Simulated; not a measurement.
# Ti3GeC2 (P6_3/mmc): relaxation of cell and ions in Python

Wanted for Ti3GeC2 (P6_3/mmc): a relaxation of cell and ions.

Computed with an electronic-structure code through its Python package. Level of theory: DFT PBEsol, plane waves, PAW.

### 1 Starting point

It takes space group P6_3/mmc (No. 194, hexagonal). The conventional cell has a = 3.092 Å, b = 3.092 Å, c = 17.814 Å, α = 90.00°, β = 90.00°, γ = 120.00°. Around Ti (site symmetry 3m) lie 3 C at 2.09 Å. Ti (site symmetry -3m) has 6 C at 2.20 Å as nearest neighbours. Ge (site symmetry -6m2) is surrounded by 6 Ti at 2.74 Å and 6 Ge at 3.09 Å. Around C (site symmetry 3m) lie 6 Ti at 2.09 to 2.20 Å.

The script holds or builds the structure itself.

### 2 Script

The input, ti3gec2_vcrelax.py:

```python
'''Cell relaxation of Ti3GeC2.'''

import dft as az
from ase import Atoms
from ase.io import write
import numpy as np
from pymatgen.core import Structure

def edges_and_angles(cell):
    cell = np.asarray(cell)
    a, b, c = np.linalg.norm(cell, axis=1)
    cosines = cell[1] @ cell[2] / (b * c), cell[0] @ cell[2] / (a * c), cell[0] @ cell[1] / (a * b)
    return (a, b, c, *np.degrees(np.arccos(cosines)))


def main() -> None:
    lattice = az.Lattice.of(
        (3.092322, 0.0, 0.0),
        (-1.546161, 2.67803, 0.0),
        (0.0, 0.0, 17.813606),
    )
    sites = [
        ('Ti', (2 / 3, 1 / 3, 0.867005)),
        ('Ti', (1 / 3, 2 / 3, 0.132995)),
        ('Ti', (1 / 3, 2 / 3, 0.367005)),
        ('Ti', (2 / 3, 1 / 3, 0.632995)),
        ('Ti', (0.0, 0.0, 0.0)),
        ('Ti', (0.0, 0.0, 0.5)),
        ('Ge', (0.0, 0.0, 0.75)),
        ('Ge', (0.0, 0.0, 0.25)),
        ('C', (2 / 3, 1 / 3, 0.427978)),
        ('C', (1 / 3, 2 / 3, 0.572022)),
        ('C', (1 / 3, 2 / 3, 0.927978)),
        ('C', (2 / 3, 1 / 3, 0.072022)),
    ]
    xtal = az.Crystal(lattice=lattice)
    for symbol, position in sites:
        xtal = xtal.atom(symbol, position)

    # a pressure is positive in compression
    setup = (
        xtal.calculation()
        .functional(az.Functional.PBESOL)
        .basis(18 * az.Ha)
        .kpoints(11, 11, 2)
        .occupations('fermi_dirac')
        .relax(force_tolerance=0.01, max_steps=100, pressure=20)
        .density()
    )
    steps = []


    def follow(event):
        if event['event'] != 'relax_step':
            return
        row = event['data']
        steps.append(row)
        print(f'step {row["step"]:3d}  E = {row["lagrangian_ev"]:.5f} eV  largest force component = {row["allowed_force_max_ev_ang"]:.4f} eV/A  P = {row["pressure_gpa"]:.3f} GPa')


    done = setup.session().plan(threads=1).execute(on_event=follow)
    summary = done.report

    first, last = steps[0], steps[-1]
    symbols = [site.symbol for site in done.lattice.sites]
    print(f'energy gained {first["lagrangian_ev"] - last["lagrangian_ev"]:.4f} eV in {len(steps) - 1} steps')
    for label, vectors in (('before', first['cell_ang']), ('after', done.lattice.cell_ang)):
        print(label, 'a b c (A) {:.4f} {:.4f} {:.4f}  angles {:.2f} {:.2f} {:.2f}'.format(*edges_and_angles(vectors)), f' V = {abs(np.linalg.det(vectors)):.3f} A^3')
    print('final stress xx yy zz (GPa, compression positive):', np.round(np.diag(summary['stress_gpa']), 3) + 0.0)

    print('relaxed fractional positions')
    for site in done.lattice.sites:
        print(f'  {site.symbol:2s}', ' '.join(f'{v % 1:8.5f}' for v in np.round(site.position_frac, 5)))

    change = np.array(last['positions_ang']) @ np.linalg.inv(last['cell_ang']) - np.array(first['positions_ang']) @ np.linalg.inv(first['cell_ang'])
    moved = np.linalg.norm(change @ np.array(last['cell_ang']), axis=1)
    print('displacement within the cell, strain taken out (A):', ' '.join(f'{s}:{d:.3f}' for s, d in zip(symbols, moved)))

    relaxed = Atoms(symbols, positions=[site.position_ang for site in done.lattice.sites], cell=done.lattice.cell_ang, pbc=True)
    write('relaxed.vasp', relaxed, format='vasp')

    print(f'free energy      {summary["free_energy_ev"]:.5f} eV')
    print(f'per atom         {summary["free_energy_ev"] / len(done.lattice.sites):.5f} eV')
    print(f'SCF iterations   {summary["n_iterations"]}  (converged: {summary["converged"]})')

    rho = done.density()
    total = sum(ch.density_e_per_ang3 for ch in rho.channels[:2]) if len(rho.channels) < 3 else rho.channels[0].density_e_per_ang3
    print('grid', rho.dims, 'electrons', round(float(total.mean() * rho.cell_volume_ang3), 4))
    profile = total.mean(axis=(0, 1))
    print('planar average along grid axis 2 (e/A^3):')
    print(np.array2string(profile[:: max(len(profile) // 16, 1)], precision=4))

    final = Structure(done.lattice.cell_ang, [s.symbol for s in done.lattice.sites], [s.position_frac for s in done.lattice.sites])
    # count neighbours out to a fixed multiple of the shortest distance
    for index, (site, neighbours) in enumerate(zip(final, final.get_all_neighbors(5.5))):
        first = min(n.nn_distance for n in neighbours)
        shell = [n for n in neighbours if n.nn_distance < 1.1 * first]
        mean = sum(n.nn_distance for n in shell) / len(shell)
        print(f'atom {index} {site.specie.symbol}: {len(shell)} neighbours within 1.1 of the shortest distance, mean {mean:.3f} A')


if __name__ == '__main__':
    main()
```

### 3 What the engine is handed

The package turns the script's settings into the engine's input:

```yaml
crystal:
  lattice:
    - [3.092322, 0.0, 0.0]
    - [-1.546161, 2.67803, 0.0]
    - [0.0, 0.0, 17.813606]
  atoms:
    - { symbol: Ti, position: [0.6666666666666666, 0.3333333333333333, 0.867005] }
    - { symbol: Ti, position: [0.3333333333333333, 0.6666666666666666, 0.132995] }
    - { symbol: Ti, position: [0.3333333333333333, 0.6666666666666666, 0.367005] }
    - { symbol: Ti, position: [0.6666666666666666, 0.3333333333333333, 0.632995] }
    - { symbol: Ti, position: [0.0, 0.0, 0.0] }
    - { symbol: Ti, position: [0.0, 0.0, 0.5] }
    - { symbol: Ge, position: [0.0, 0.0, 0.75] }
    - { symbol: Ge, position: [0.0, 0.0, 0.25] }
    - { symbol: C, position: [0.6666666666666666, 0.3333333333333333, 0.427978] }
    - { symbol: C, position: [0.3333333333333333, 0.6666666666666666, 0.572022] }
    - { symbol: C, position: [0.3333333333333333, 0.6666666666666666, 0.927978] }
    - { symbol: C, position: [0.6666666666666666, 0.3333333333333333, 0.072022] }
basis:
  ecutwfc: 489.804952427784
kpoints:
  mp_grid:
    grid: [11, 11, 2]
hamiltonian:
  xc: pbesol
scf:
  occupations:
    method: fermi_dirac
relax:
  f_tol: 0.01
  max_steps: 100
  cell:
    p_target: 20.0
output:
  write_density: true
```

### 4 The run

Started as:

```bash
$ python ti3gec2_vcrelax.py
```

Log:

```text
step   1  E = -24348.43483 eV  largest force component = 0.2368 eV/A  P = -4.859 GPa
step   2  E = -24346.96529 eV  largest force component = 0.9947 eV/A  P = 28.925 GPa
step   3  E = -24347.90336 eV  largest force component = 0.0839 eV/A  P = 18.348 GPa
step   4  E = -24347.81745 eV  largest force component = 0.0271 eV/A  P = 19.695 GPa
step   5  E = -24347.80127 eV  largest force component = 0.0138 eV/A  P = 19.992 GPa
step   6  E = -24347.80180 eV  largest force component = 0.0012 eV/A  P = 19.999 GPa
step   7  E = -24347.79935 eV  largest force component = 0.0011 eV/A  P = 19.989 GPa
energy gained -0.6355 eV in 6 steps
before a b c (A) 3.0923 3.0923 17.8136  angles 90.00 90.00 120.00  V = 147.520 A^3
after a b c (A) 2.9763 2.9763 17.2090  angles 90.00 90.00 120.00  V = 132.018 A^3
final stress xx yy zz (GPa, compression positive): [19.991 19.991 19.985]
relaxed fractional positions
  Ti  0.66667  0.33333  0.86513
  Ti  0.33333  0.66667  0.13487
  Ti  0.33333  0.66667  0.36513
  Ti  0.66667  0.33333  0.63487
  Ti  0.00000  0.00000  0.00000
  Ti  0.00000  0.00000  0.50000
  Ge  0.00000  0.00000  0.75000
  Ge  0.00000  0.00000  0.25000
  C   0.66667  0.33333  0.42789
  C   0.33333  0.66667  0.57211
  C   0.33333  0.66667  0.92789
  C   0.66667  0.33333  0.07211
displacement within the cell, strain taken out (A): Ti:0.032 Ti:0.032 Ti:0.032 Ti:0.032 Ti:0.000 Ti:0.000 Ge:0.000 Ge:0.000 C:0.002 C:0.002 C:0.002 C:0.002
free energy      -24347.79935 eV
per atom         -2028.98328 eV
SCF iterations   6  (converged: True)
grid (24, 24, 125) electrons 116.0
planar average along grid axis 2 (e/A^3):
[1.4881 0.5637 1.076  0.5498 0.6456 0.5124 0.6844 0.9526 0.5504 1.4714
 0.5779 1.2    0.4418 0.8474 0.427  0.8373 0.8417 0.5433]
atom 0 Ti: 3 neighbours within 1.1 of the shortest distance, mean 2.030 A
atom 1 Ti: 3 neighbours within 1.1 of the shortest distance, mean 2.030 A
atom 2 Ti: 3 neighbours within 1.1 of the shortest distance, mean 2.030 A
atom 3 Ti: 3 neighbours within 1.1 of the shortest distance, mean 2.030 A
atom 4 Ti: 6 neighbours within 1.1 of the shortest distance, mean 2.120 A
atom 5 Ti: 6 neighbours within 1.1 of the shortest distance, mean 2.120 A
atom 6 Ge: 6 neighbours within 1.1 of the shortest distance, mean 2.623 A
atom 7 Ge: 6 neighbours within 1.1 of the shortest distance, mean 2.623 A
atom 8 C: 6 neighbours within 1.1 of the shortest distance, mean 2.075 A
atom 9 C: 6 neighbours within 1.1 of the shortest distance, mean 2.075 A
atom 10 C: 6 neighbours within 1.1 of the shortest distance, mean 2.075 A
atom 11 C: 6 neighbours within 1.1 of the shortest distance, mean 2.075 A
```

Run time: 1.8 min. Hardware: 1 thread of Arm Neoverse V2, shared host; peak memory 0.79 GiB.

relaxed.vasp, as written:

```text
Ti Ge C
 1.0000000000000000
     2.9762765232503141    0.0000000000000000    0.0000000000000000
    -1.4881382616251571    2.5775310778219986   -0.0000000000000000
     0.0000000000000000   -0.0000000000000000   17.2090351260781134
 Ti  Ge  C
   6   2   4
Cartesian
  1.4881382616251568  0.8591770259406661 14.8880079829583600
 -0.0000000000000000  1.7183540518813323  2.3210271431197556
 -0.0000000000000000  1.7183540518813323  6.2834904199193025
  1.4881382616251568  0.8591770259406661 10.9255447061588118
 -0.0000000000000000  0.0000000000000000 -0.0000000000000000
  0.0000000000000000 -0.0000000000000000  8.6045175630390567
 -0.0000000000000000 -0.0000000000000000 12.9067763445585868
 -0.0000000000000000 -0.0000000000000000  4.3022587815195283
  1.4881382616251568  0.8591770259406661  7.3634952885447813
  0.0000000000000000  1.7183540518813323  9.8455398375333338
  0.0000000000000000  1.7183540518813323 15.9680128515838362
  1.4881382616251568  0.8591770259406661  1.2410222744942760
```

### 5 Size and end state of the run

From the engine's report, whether the script printed it or not:

```csv
item,value
SCF cycles in all,48
k-points solved,32
plane waves,3291
bands,70
valence electrons,116
free energy (eV),-24347.79935
Fermi level (eV),16.105
"lowest empty less highest filled level on the mesh, by band count (eV)",-1.184
pressure (GPa; positive when compressed),19.99
```

### 6 The relaxation, step by step

Step by step:

```
step  E - E(step 1) (eV/cell)  largest force component (eV/Å)  pressure (GPa)  volume (Å³)
   1                   0.0000                          0.2368           -4.86       147.52
   2                   1.4695                          0.9947           28.93       127.36
   3                   0.5315                          0.0839           18.35       132.91
   4                   0.6174                          0.0271           19.70       132.15
   5                   0.6336                          0.0138           19.99       132.01
   6                   0.6330                          0.0012           20.00       132.02
   7                   0.6355                          0.0011           19.99       132.02
```

Step 1 is the start. Step 7 repeats the geometry before it on a plane-wave basis chosen anew for that cell, so its energy need not be comparable with the rows above.

«Before» is this run's own start.

|  | before | after | change |
| --- | --- | --- | --- |
| a (Å) | 3.092 | 2.976 | -3.8 % |
| b (Å) | 3.092 | 2.976 | -3.8 % |
| c (Å) | 17.814 | 17.209 | -3.4 % |
| volume (Å³/atom) | 12.29 | 11.00 | -10.5 % |
| shortest distance (Å) | 2.090 | 2.030 | -2.9 % |
| space group (0.01 Å) | P6_3/mmc | P6_3/mmc | same |

The run keeps the 24 symmetry operations of the start, so it could not have lowered the symmetry.

Under a set pressure the enthalpy E + pV is minimised, so E itself may rise.

### 7 What came out

| quantity | value |
| --- | --- |
| free energy | -24347.7994 eV (-2028.9833 eV/atom) |
| moves of the relaxation | 5 |
| last largest force component | 0.0011 eV/Å |
| relaxed conventional cell | a = 2.976 Å, b = 2.976 Å, c = 17.209 Å, α = 90.00°, β = 90.00°, γ = 120.00° |
| space group at the end | P6_3/mmc |

In words: Over 5 moves the cell shrank by 10.5 % in volume under the 20 GPa asked, and the space group stayed P6_3/mmc. Notes:
- Part of the cell is held or a pressure is applied, so the end point needn't be the zero-pressure lattice.
- At a fixed pressure a relaxation lowers the enthalpy F + PV, while F alone can rise.
- Energies along a relaxation are free energies. Rows at an unchanged volume are solved on a plane-wave basis chosen afresh for that cell, so the energy jumps there and such rows are no steps of the walk.
- Symmetry holds the cell in this phase, whether or not it is the stable one at this pressure.
- The fields are valence quantities on the plane-wave grid; their values near the nuclei depend on the potentials.
- The structure comes from a database of computed cells and needn't be a stable or known phase.
